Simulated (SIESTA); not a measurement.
**MoRh under changes of volume**

One of the cells (15.315 Å³/atom); the others are scaled copies at fixed shape and fractional positions:

```xyz
2
Lattice="2.8139 0.0000 0.0000 -1.4070 2.4369 0.0000 0.0000 0.0000 4.4668" Properties=species:S:1:pos:R:3 pbc="T T T"
Rh    0.0000    1.6246    0.0000
Mo    0.0000    0.0000    2.2334
```

The cell comes from a database or a generator and needn't be the stable form of this composition.

```yaml
Program: SIESTA 5.4.2
Functional: PBEsol
Potentials_or_basis: PseudoDojo 0.4 standard (PBEsol files)
Basis: DZP (energy shift 0.003 Ry; two zetas on semicore shells)
Grid_cutoff: 800 Ry
Energy_shift: 0.003 Ry
k_mesh: 11 × 11 × 6
Occupations: fermi-dirac, width 0.05 eV
Spin: no spin polarisation
```

| volume (Å³/atom) | energy over the lowest point (meV/atom) | pressure (GPa) |
| --- | --- | --- |
| 14.114 | 8.61 | 8.1 |
| 14.414 | 0.00 | 1.4 |
| 14.715 | ? | ? |
| 15.315 | 39.71 | -14.4 |
| 15.616 | 70.68 | -18.5 |
| 15.916 | 108.95 | -22.1 |

**Question.** What does the run at 14.715 Å³/atom give?

**Answer.** Energy over the lowest point 3.17 meV/atom; pressure -4.5 GPa.

Worked out: A Birch-Murnaghan fit of order 3 (a polynomial in V^(-2/3)) to the other rows has its minimum at 14.48 Å³/atom with B0 = V·E''(V) = 295 GPa and B' = 4.9 at fixed shape and positions, which overstates the stiffness. It gives 3.22 meV/atom at 14.715 Å³/atom, against the run's 3.17, and -dE/dV = -4.6 GPa, against -4.5.

Energies are extrapolated to zero smearing.

Caveats: the basis of atomic orbitals isn't converged, which shifts pressures, moduli and gaps.

Timing: 6 timed runs behind this (PBEsol single point; inputs of 2 atoms) took 1.7 to 2 min of wall time each (median 1.8 min), on one thread of Arm Neoverse V1. Launch command: `siesta < MoRh.fdf > MoRh.out 2>&1`. The hosts were shared with other jobs.
